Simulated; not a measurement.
# C2H5BGe: one molecule under many settings

Aim: run C2H5BGe under a spread of inputs, and see what each costs and gives.

Method: the settings change from run to run; program: unnamed code, Gaussian basis.

## (1) The relaxed structure

The geometry comes from an earlier relaxation with PBE0-D4 in a triple-zeta def2 set; it is a stationary point, not always the lowest conformer.

9 atoms, charge 0, spin multiplicity 1.

Atoms are counted from 1 here; the program's logs count them from 0.

Bond lengths: B1–C2 1.524 Å, B1–Ge4 2.067 Å, B1–H5 1.193 Å, C2–C3 1.360 Å, C2–H6 1.088 Å, C3–Ge4 1.975 Å, C3–H7 1.090 Å, Ge4–H8 1.537 Å, Ge4–H9 1.542 Å. Angles: C2–B1–Ge4 89.5°, C2–B1–H5 129.7°, Ge4–B1–H5 137.9°, B1–C2–C3 100.5°, B1–C2–H6 132.6°, C3–C2–H6 124.8°, C2–C3–Ge4 98.4°, C2–C3–H7 125.1°, Ge4–C3–H7 136.3°, B1–Ge4–C3 66.6°, B1–Ge4–H8 119.5°, B1–Ge4–H9 126.4°, C3–Ge4–H8 110.4°, C3–Ge4–H9 117.9°, H8–Ge4–H9 108.6°.

## (2) revPBE/def2-SVPD

This run has multiplicity 3.

in.yaml reads:

```yaml
crystal:
  periodic: [false, false, false]
  atoms:
    - {symbol: B, position_ang: [-0.758974, 0.858241, -0.544819]}
    - {symbol: C, position_ang: [0.757781, 0.767748, -0.666732]}
    - {symbol: C, position_ang: [1.027783, -0.157718, 0.292848]}
    - {symbol: Ge, position_ang: [-0.770785, -0.961800, 0.434463]}
    - {symbol: H, position_ang: [-1.478228, 1.802192, -0.666044]}
    - {symbol: H, position_ang: [1.498971, 1.413418, -1.133639]}
    - {symbol: H, position_ang: [1.983397, -0.268663, 0.806158]}
    - {symbol: H, position_ang: [-0.842958, -2.260682, -0.384903]}
    - {symbol: H, position_ang: [-1.328386, -1.239237, 1.845568]}
basis:
  gaussian: {orbitals: def2-SVPD}
magnetization: {spin_polarized: true, initial_magnetization: 2}
hamiltonian: {xc: {name: revPBE}}
```

On the command line:

```bash
> dft run in.yaml --threads 2 --pin off --events-out ev --progress --plain --max-ram 4352MiB
```

Output:

```text
Functional definition: revPBE
  name "revPBE"
  cite "Zhang & Yang, Phys. Rev. Lett. 80, 890 (1998) doi:10.1103/PhysRevLett.80.890"
  cite "Perdew, Burke & Ernzerhof, Phys. Rev. Lett. 77, 3865 (1996) doi:10.1103/PhysRevLett.77.3865"
  parameter kappa = 1.245
  parameter beta = 0.06672455060314922
  exchange = pbe_x(kappa = kappa, mu = beta*pi^2/3)
  correlation = pbe_c(beta = beta)
1226 factors; their error is unknown
mean field evaluation 1: about -59318.4864 eV, gradient 4.7e1 eV
mean field evaluation 2: about -59215.7157 eV, gradient 1.2e2 eV
mean field evaluation 4: about -59326.1148 eV, gradient 2.2e1 eV
mean field evaluation 8: about -59330.4327 eV, gradient 8.2e-1 eV
mean field evaluation 16: about -59330.3868 eV, gradient 2.7e-3 eV
mean field evaluation 32: about -59328.5852 eV, gradient 1.0e1 eV
mean field -59330.38679100 eV, -2180.3514989886 hartree, gradient 4.9e-6 eV, S^2 2.015904; 6 other end points of the search recorded, 0 dependent functions left out
reference -59330.38685408 eV, -2180.3515013068 hartree; 28, 26 occupied and 110, 112 virtual orbitals, 1226 factors
Total energy: -59330.38685408 eV, -2180.3515013068 hartree
```

Wall time 7 s (2 threads of AMD EPYC 7B13, shared host); peak memory 0.41 GiB.

⟨S²⟩ 2.016.

## (3) RPA/def2-TZVPD

This run has coordinates scaled by 0.92.

in.yaml reads:

```yaml
crystal:
  periodic: [false, false, false]
  atoms:
    - {symbol: B, position_ang: [-0.698256, 0.789582, -0.501234]}
    - {symbol: C, position_ang: [0.697159, 0.706329, -0.613394]}
    - {symbol: C, position_ang: [0.945561, -0.145100, 0.269421]}
    - {symbol: Ge, position_ang: [-0.709122, -0.884856, 0.399706]}
    - {symbol: H, position_ang: [-1.359970, 1.658017, -0.612761]}
    - {symbol: H, position_ang: [1.379053, 1.300345, -1.042948]}
    - {symbol: H, position_ang: [1.824725, -0.247170, 0.741665]}
    - {symbol: H, position_ang: [-0.775521, -2.079828, -0.354111]}
    - {symbol: H, position_ang: [-1.222115, -1.140098, 1.697923]}
basis:
  gaussian: {orbitals: def2-TZVPD}
hamiltonian: {xc: {name: HF}}
correlation: {method: rpa}
```

The command is unchanged.

Output:

```text
Functional definition: HF
  name "HF"
  cite "Fock, Z. Phys. 61, 126 (1930) doi:10.1007/BF01340294"
  parent pbe
  exchange = exact_x
  correlation = 0
1411 factors; integrals over basis functions are off by at most 9.7e-4 eV
mean field evaluation 1: about -59278.7265 eV, gradient 3.7e1 eV
mean field evaluation 2: about -59278.8043 eV, gradient 3.7e1 eV
mean field evaluation 4: about -59282.3599 eV, gradient 3.5e0 eV
mean field evaluation 8: about -59282.4060 eV, gradient 2.3e-1 eV
mean field -59282.40633390 eV, -2178.5882497126 hartree, gradient 5.4e-7 eV, S^2 0.000000; 0 other end points of the search recorded, 0 dependent functions left out
12 core orbitals not correlated: weight in the atoms' cores, before any rotation towards them, 1.000 or more for the frozen orbitals, at most 0.000 for the correlated occupied ones
reference -59282.40633390 eV, -2178.5882497126 hartree; 15, 15 occupied and 183, 183 virtual orbitals, 1411 factors
Total energy: -59303.33476225 eV, -2179.3573552686 hartree
```

It took 5.5 s on 2 threads of AMD EPYC 7B13, shared host; peak memory 0.54 GiB.

## (4) RPA/6-31G*

This run has charge +1, multiplicity 2, correlated electrons set to outside_noble_gas.

in.yaml reads:

```yaml
crystal:
  periodic: [false, false, false]
  atoms:
    - {symbol: B, position_ang: [-0.758974, 0.858241, -0.544819]}
    - {symbol: C, position_ang: [0.757781, 0.767748, -0.666732]}
    - {symbol: C, position_ang: [1.027783, -0.157718, 0.292848]}
    - {symbol: Ge, position_ang: [-0.770785, -0.961800, 0.434463]}
    - {symbol: H, position_ang: [-1.478228, 1.802192, -0.666044]}
    - {symbol: H, position_ang: [1.498971, 1.413418, -1.133639]}
    - {symbol: H, position_ang: [1.983397, -0.268663, 0.806158]}
    - {symbol: H, position_ang: [-0.842958, -2.260682, -0.384903]}
    - {symbol: H, position_ang: [-1.328386, -1.239237, 1.845568]}
basis:
  gaussian: {orbitals: "6-31G*"}
total_charge: 1
magnetization: {spin_polarized: true, initial_magnetization: 1}
hamiltonian: {xc: {name: PBE}}
correlation: {method: rpa, electrons: outside_noble_gas}
```

The command is unchanged.

Output, shortened:

```text
Functional definition: PBE
  name "PBE"
  cite "Perdew, Burke & Ernzerhof, Phys. Rev. Lett. 77, 3865 (1996) doi:10.1103/PhysRevLett.77.3865"
  parent pbe
[...]
899 factors; integrals over basis functions are off by at most 6.0e-4 eV
[...]
mean field -59318.12839197 eV, -2179.9010111334 hartree, gradient 5.2e-6 eV, S^2 0.752332; 7 other end points of the search recorded, 0 dependent functions left out
17 core orbitals not correlated: weight in the atoms' cores, before any rotation towards them, 0.998 or more for the frozen orbitals, at most 0.001 for the correlated occupied ones
reference -59265.12958025 eV, -2177.9533407266 hartree; 10, 9 occupied and 63, 64 virtual orbitals, 899 factors
Total energy: -59283.75346927 eV, -2178.6377560242 hartree
```

It took 7 s on 2 threads of AMD EPYC 7B13, shared host; peak memory 0.41 GiB.

⟨S²⟩ 0.752.

## (5) wPBEh/pcseg-2

Set apart from the defaults: multiplicity 3, restricted open-shell orbitals, atoms shaken by 0.15 Å, relativity set to none.

in.yaml reads:

```yaml
crystal:
  periodic: [false, false, false]
  atoms:
    - {symbol: B, position_ang: [-0.504838, 0.891047, -0.259806]}
    - {symbol: C, position_ang: [0.684352, 0.964887, -0.637274]}
    - {symbol: C, position_ang: [1.221213, -0.408229, 0.226629]}
    - {symbol: Ge, position_ang: [-0.880006, -0.865860, 0.426964]}
    - {symbol: H, position_ang: [-1.405240, 1.913686, -0.821315]}
    - {symbol: H, position_ang: [1.558169, 1.269030, -1.195385]}
    - {symbol: H, position_ang: [2.129101, -0.153669, 0.859180]}
    - {symbol: H, position_ang: [-0.852292, -2.547053, -0.349312]}
    - {symbol: H, position_ang: [-1.154425, -1.169487, 1.901529]}
basis:
  gaussian: {orbitals: pcseg-2}
magnetization: {spin_polarized: false, initial_magnetization: 2}
hamiltonian: {xc: {name: wPBEh}, pseudopotentials: {relativity: none}}
output: {forces: true}
```

Launched as before.

Output, shortened:

```text
Functional definition: wPBEh
  name "wPBEh"
  cite "Heyd, Scuseria & Ernzerhof, J. Chem. Phys. 118, 8207 (2003) doi:10.1063/1.1564060"
  cite "Krukau, Vydrov, Izmaylov & Scuseria, J. Chem. Phys. 125, 224106 (2006) doi:10.1063/1.2404663"
  cite "Heyd & Scuseria, J. Chem. Phys. 120, 7274 (2004) doi:10.1063/1.1668634"
  cite "Ernzerhof & Perdew, J. Chem. Phys. 109, 3313 (1998) doi:10.1063/1.476928"
  cite "Perdew, Burke & Ernzerhof, Phys. Rev. Lett. 77, 3865 (1996) doi:10.1103/PhysRevLett.77.3865"
  parent pbe
[...]
1153 factors; their error is unknown
85 factors; integrals over basis functions are off by at most 6.3e-7 eV
[...]
mean field -59332.11250117 eV, -2180.4149176677 hartree, gradient 9.2e-6 eV, S^2 2.000000; 7 other end points of the search recorded, 0 dependent functions left out
[...]
reference -59332.11255850 eV, -2180.4149197744 hartree; 28, 26 occupied and 175, 177 virtual orbitals, 1153 factors
Total energy: -59332.11255850 eV, -2180.4149197744 hartree
Atom 0 at    -0.504838     0.891047    -0.259806 Å, force   -10.946152     3.199198    -0.170201 eV/Å
Atom 1 at     0.684352     0.964887    -0.637274 Å, force     9.911961    -0.662583    -2.045881 eV/Å
Atom 2 at     1.221213    -0.408229     0.226629 Å, force    -0.629190     0.419519     1.205772 eV/Å
Atom 3 at    -0.880006    -0.865860     0.426964 Å, force     2.227437    -4.230490    -0.437471 eV/Å
Atom 4 at    -1.405240     1.913686    -0.821315 Å, force     1.155055    -1.403791     1.302184 eV/Å
Atom 5 at     1.558169     1.269030    -1.195385 Å, force    -0.243223     0.208186    -0.085827 eV/Å
Atom 6 at     2.129101    -0.153669     0.859180 Å, force    -0.955169    -0.322770    -0.849504 eV/Å
Atom 7 at    -0.852292    -2.547053    -0.349312 Å, force    -0.404942     2.652588     0.844793 eV/Å
Atom 8 at    -1.154425    -1.169487     1.901529 Å, force    -0.115778     0.140143     0.236135 eV/Å
Dipole moment:     0.032849     0.040714     0.086338 e Å
```

It took 27 s on 2 threads of AMD EPYC 7B13, shared host; peak memory 0.81 GiB.

Largest force 11.405 eV/Å, dipole 0.48 D.

## (6) LC-wPBE/aug-pcseg-2

in.yaml reads:

```yaml
crystal:
  periodic: [false, false, false]
  atoms:
    - {symbol: B, position_ang: [-0.758974, 0.858241, -0.544819]}
    - {symbol: C, position_ang: [0.757781, 0.767748, -0.666732]}
    - {symbol: C, position_ang: [1.027783, -0.157718, 0.292848]}
    - {symbol: Ge, position_ang: [-0.770785, -0.961800, 0.434463]}
    - {symbol: H, position_ang: [-1.478228, 1.802192, -0.666044]}
    - {symbol: H, position_ang: [1.498971, 1.413418, -1.133639]}
    - {symbol: H, position_ang: [1.983397, -0.268663, 0.806158]}
    - {symbol: H, position_ang: [-0.842958, -2.260682, -0.384903]}
    - {symbol: H, position_ang: [-1.328386, -1.239237, 1.845568]}
basis:
  gaussian: {orbitals: aug-pcseg-2}
hamiltonian: {xc: {name: LC-wPBE}}
```

Launched as before.

Output, shortened:

```text
Functional definition: LC-wPBE
  name "LC-wPBE"
  cite "Vydrov & Scuseria, J. Chem. Phys. 125, 234109 (2006) doi:10.1063/1.2409292"
  cite "Heyd & Scuseria, J. Chem. Phys. 120, 7274 (2004) doi:10.1063/1.1668634"
  cite "Ernzerhof & Perdew, J. Chem. Phys. 109, 3313 (1998) doi:10.1063/1.476928"
  cite "Perdew, Burke & Ernzerhof, Phys. Rev. Lett. 77, 3865 (1996) doi:10.1103/PhysRevLett.77.3865"
  parent pbe
[...]
1338 factors; their error is unknown
763 factors; integrals over basis functions are off by at most 2.8e-5 eV
[...]
mean field -59340.47292454 eV, -2180.7221575596 hartree, gradient 7.4e-5 eV, S^2 0.000000; 0 other end points of the search recorded, 0 dependent functions left out
reference -59340.47292455 eV, -2180.7221575599 hartree; 27, 27 occupied and 285, 285 virtual orbitals, 1338 factors
Total energy: -59340.47292455 eV, -2180.7221575599 hartree
```

Wall time 8 s (2 threads of AMD EPYC 7B13, shared host); peak memory 0.9 GiB.

## (7) B97/aug-cc-pVDZ

Options: unrestricted orbitals, high accuracy.

in.yaml, as its differences from that of step 6:

```diff
@@ -13,3 +13,6 @@
 basis:
-  gaussian: {orbitals: aug-pcseg-2}
-hamiltonian: {xc: {name: LC-wPBE}}
+  gaussian: {orbitals: aug-cc-pVDZ}
+magnetization: {spin_polarized: true, initial_magnetization: 0}
+hamiltonian: {xc: {name: B97}}
+accuracy: high
+output: {forces: true}
```

Same command.

Output, shortened:

```text
Functional definition: B97
  name "B97"
  cite "Becke, J. Chem. Phys. 107, 8554 (1997) doi:10.1063/1.475007"
[...]
      + integral(e_c_pw_opposite_spin*poly(b97_u_opposite, cos0, cos1, cos2))
2915 factors; integrals over basis functions are off by at most 4.4e-9 eV
[...]
mean field -59343.77635269 eV, -2180.8435563051 hartree, gradient 5.2e-8 eV, S^2 0.000000; 0 other end points of the search recorded, 0 dependent functions left out
[...]
reference -59343.77636099 eV, -2180.8435566102 hartree; 27, 27 occupied and 123, 123 virtual orbitals, 2915 factors
Total energy: -59343.77636099 eV, -2180.8435566102 hartree
Atom 0 at    -0.758974     0.858241    -0.544819 Å, force    -0.254600     0.106962    -0.100709 eV/Å
Atom 1 at     0.757781     0.767748    -0.666732 Å, force    -0.026639     0.416166    -0.467880 eV/Å
Atom 2 at     1.027783    -0.157718     0.292848 Å, force     0.195034    -0.463313     0.397937 eV/Å
Atom 3 at    -0.770785    -0.961800     0.434463 Å, force    -0.249605    -0.213928     0.113193 eV/Å
Atom 4 at    -1.478228     1.802192    -0.666044 Å, force    -0.111394     0.138501    -0.022414 eV/Å
Atom 5 at     1.498971     1.413418    -1.133639 Å, force     0.210935     0.184187    -0.140245 eV/Å
Atom 6 at     1.983397    -0.268663     0.806158 Å, force     0.283812    -0.033862     0.165012 eV/Å
Atom 7 at    -0.842958    -2.260682    -0.384903 Å, force    -0.005517    -0.103001    -0.055722 eV/Å
Atom 8 at    -1.328386    -1.239237     1.845568 Å, force    -0.042025    -0.031713     0.110827 eV/Å
Dipole moment:     0.191278     0.033133     0.013532 e Å
```

It took 49 s on 2 threads of AMD EPYC 7B13, shared host; peak memory 1.5 GiB.

Largest force 0.641 eV/Å, dipole 0.93 D, ⟨S²⟩ 0.000.

## (8) B2GP-PLYP/6-31G

Options: a point charge of 1.00 e beside it.

in.yaml, as its differences from that of step 7:

```diff
@@ -13,6 +13,3 @@
 basis:
-  gaussian: {orbitals: aug-cc-pVDZ}
-magnetization: {spin_polarized: true, initial_magnetization: 0}
-hamiltonian: {xc: {name: B97}}
-accuracy: high
-output: {forces: true}
+  gaussian: {orbitals: 6-31G, point_charges: [{charge: 1.00, position_ang: [6.593, -0.791, 0.939]}]}
+hamiltonian: {xc: {name: B2GP-PLYP}}
```

Same command.

Output, shortened:

```text
Functional definition: B2GP-PLYP
  name "B2GP-PLYP"
  cite "Karton, Tarnopolsky, Lamère, Schatz & Martin, J. Phys. Chem. A 112, 12868 (2008) doi:10.1021/jp801805p"
  cite "Becke, Phys. Rev. A 38, 3098 (1988) doi:10.1103/PhysRevA.38.3098"
  cite "Lee, Yang & Parr, Phys. Rev. B 37, 785 (1988) doi:10.1103/PhysRevB.37.785"
[...]
790 factors; integrals over basis functions are off by at most 4.3e-4 eV
[...]
mean field -59312.78445427 eV, -2179.7046250452 hartree, gradient 6.5e-6 eV, S^2 0.000000; 0 other end points of the search recorded, 0 dependent functions left out
12 core orbitals not correlated: weight in the atoms' cores, before any rotation towards them, 1.000 or more for the frozen orbitals, at most 0.000 for the correlated occupied ones
reference -59312.78456282 eV, -2179.7046290342 hartree; 15, 15 occupied and 39, 39 virtual orbitals, 790 factors
second order -13.88806655 eV of doubles, -0.00000000 eV of singles
Total energy: -59317.78426677 eV, -2179.8883647656 hartree
```

It took 1.7 s on 2 threads of AMD EPYC 7B13, shared host; peak memory 0.41 GiB.

## (9) SPW92/aug-cc-pVTZ

Set apart from the defaults: atoms shaken by 0.15 Å, finite nuclei.

in.yaml reads:

```yaml
crystal:
  periodic: [false, false, false]
  atoms:
    - {symbol: B, position_ang: [-0.739758, 1.012045, -0.302094]}
    - {symbol: C, position_ang: [0.632895, 0.943995, -0.749456]}
    - {symbol: C, position_ang: [1.310472, -0.172051, -0.004605]}
    - {symbol: Ge, position_ang: [-0.864075, -1.015463, 0.363956]}
    - {symbol: H, position_ang: [-1.346618, 1.813730, -0.574331]}
    - {symbol: H, position_ang: [1.552013, 1.637510, -1.157484]}
    - {symbol: H, position_ang: [2.021292, -0.361366, 0.466636]}
    - {symbol: H, position_ang: [-0.813776, -2.373376, -0.389179]}
    - {symbol: H, position_ang: [-1.397055, -1.210490, 2.147196]}
basis:
  gaussian: {orbitals: aug-cc-pVTZ, nuclear_model: gaussian}
hamiltonian: {xc: {name: SPW92}}
```

The command is unchanged.

Output:

```text
Functional definition: SPW92
  name "SPW92"
  cite "Dirac, Proc. Camb. Phil. Soc. 26, 376 (1930) doi:10.1017/S0305004100016108"
  cite "Slater, Phys. Rev. 81, 385 (1951) doi:10.1103/PhysRev.81.385"
  cite "Perdew & Wang, Phys. Rev. B 45, 13244 (1992) doi:10.1103/PhysRevB.45.13244"
  exchange = slater_x
  correlation = pw_c
1384 factors; their error is unknown
mean field evaluation 1: about -59215.9897 eV, gradient 7.5e1 eV
mean field evaluation 2: about -59059.0661 eV, gradient 1.9e2 eV
mean field evaluation 4: about -59224.5505 eV, gradient 4.4e1 eV
mean field evaluation 8: about -59231.3967 eV, gradient 7.1e-1 eV
mean field evaluation 16: about -59231.3653 eV, gradient 2.8e-4 eV
mean field -59231.36526192 eV, -2176.7125249141 hartree, gradient 6.7e-5 eV, S^2 0.000000; 0 other end points of the search recorded, 0 dependent functions left out
reference -59231.36533490 eV, -2176.7125275960 hartree; 27, 27 occupied and 285, 285 virtual orbitals, 1384 factors
Total energy: -59231.36533490 eV, -2176.7125275960 hartree
```

It took 3 s on 2 threads of AMD EPYC 7B13, shared host; peak memory 0.48 GiB.

## (10) wB97M-V/def2-SVP

Set apart from the defaults: atoms shaken by 0.15 Å, density fitting with cc-pVTZ-jkfit.

in.yaml reads:

```yaml
crystal:
  periodic: [false, false, false]
  atoms:
    - {symbol: B, position_ang: [-0.803203, 0.763230, -0.319604]}
    - {symbol: C, position_ang: [0.816784, 0.781146, -0.609173]}
    - {symbol: C, position_ang: [0.920179, -0.228275, 0.368839]}
    - {symbol: Ge, position_ang: [-0.610417, -0.537429, 0.324563]}
    - {symbol: H, position_ang: [-1.577628, 1.797065, -0.580574]}
    - {symbol: H, position_ang: [1.227437, 1.486894, -1.334784]}
    - {symbol: H, position_ang: [1.758624, -0.106013, 0.894443]}
    - {symbol: H, position_ang: [-0.816810, -2.388270, -0.391623]}
    - {symbol: H, position_ang: [-1.196527, -1.414853, 1.793966]}
basis:
  gaussian: {orbitals: def2-SVP, fitting: {mean_field: cc-pVTZ-jkfit}}
hamiltonian: {xc: {name: wB97M-V}}
```

The command is unchanged.

Output, shortened:

```text
Functional definition: wB97M-V
  name "wB97M-V"
  cite "Mardirossian & Head-Gordon, J. Chem. Phys. 144, 214110 (2016) doi:10.1063/1.4952647"
  cite "Becke, J. Chem. Phys. 107, 8554 (1997) doi:10.1063/1.475007"
  cite "Vydrov & Van Voorhis, J. Chem. Phys. 133, 244103 (2010) doi:10.1063/1.3521275"
  # Of w^i u^j: cxij and so on, Table III.
[...]
  gx(w, u) = 1 - cx + cx01*u + cx10*w
  gss(w, u) = css00 + css04*u^4 + css10*w + css20*w^2 + css43*w^4*u^3
  gos(w, u) = cos00 + cos10*w + (cos20 + cos21*u)*w^2 + (cos60 + cos61*u)*w^6
[...]
      + integral(e_c_pw_mod_opposite_spin*gos(b97_w_opposite, b97_u_opposite)) + vv10(b, c)
594 factors; integrals over basis functions are off by at most 1.4e-1 eV
594 factors; integrals over basis functions are off by at most 4.0e-7 eV
[...]
mean field -59322.89563877 eV, -2180.0762042219 hartree, gradient 7.5e-5 eV, S^2 0.000000; 0 other end points of the search recorded, 0 dependent functions left out
reference -59322.89568003 eV, -2180.0762057382 hartree; 27, 27 occupied and 72, 72 virtual orbitals, 594 factors
Total energy: -59322.89568003 eV, -2180.0762057382 hartree
```

It took 4.2 s on 2 threads of AMD EPYC 7B13, shared host; peak memory 0.41 GiB.

## (11) The runs in one table

```tsv
level	charge	multiplicity	geometry	functions	energy (eV)	time
revPBE/def2-SVPD	0	3	relaxed	138	-59330.387	7 s
RPA/def2-TZVPD	0	1	scaled	210	-59303.335	5.5 s
RPA/6-31G*	1	2	relaxed	90	-59283.753	7 s
wPBEh/pcseg-2	0	3	shaken	203	-59332.113	27 s
LC-wPBE/aug-pcseg-2	0	1	relaxed	312	-59340.473	8 s
B97/aug-cc-pVDZ	0	1	relaxed	150	-59343.776	49 s
B2GP-PLYP/6-31G	0	1	relaxed, point charge	66	-59317.784	1.7 s
SPW92/aug-cc-pVTZ	0	1	shaken	312	-59231.365	3 s
wB97M-V/def2-SVP	0	1	shaken	99	-59322.896	4.2 s
```

## (12) Results

```
                                         quantity                   value
                                             runs                       9
                                         quickest  B2GP-PLYP/6-31G, 1.7 s
                                          slowest   B97/aug-cc-pVDZ, 49 s
spread of total energies, same state and geometry                  3.3 eV
```

**Reading.** B97/aug-cc-pVDZ took 29 times as long as B2GP-PLYP/6-31G. The jobs differ in tasks and options as well as level. At the PBE0-D4/def2-TZVP geometry and in the same state, runs without warnings or point charges leave forces up to 0.64 eV/Å (B97/aug-cc-pVDZ).
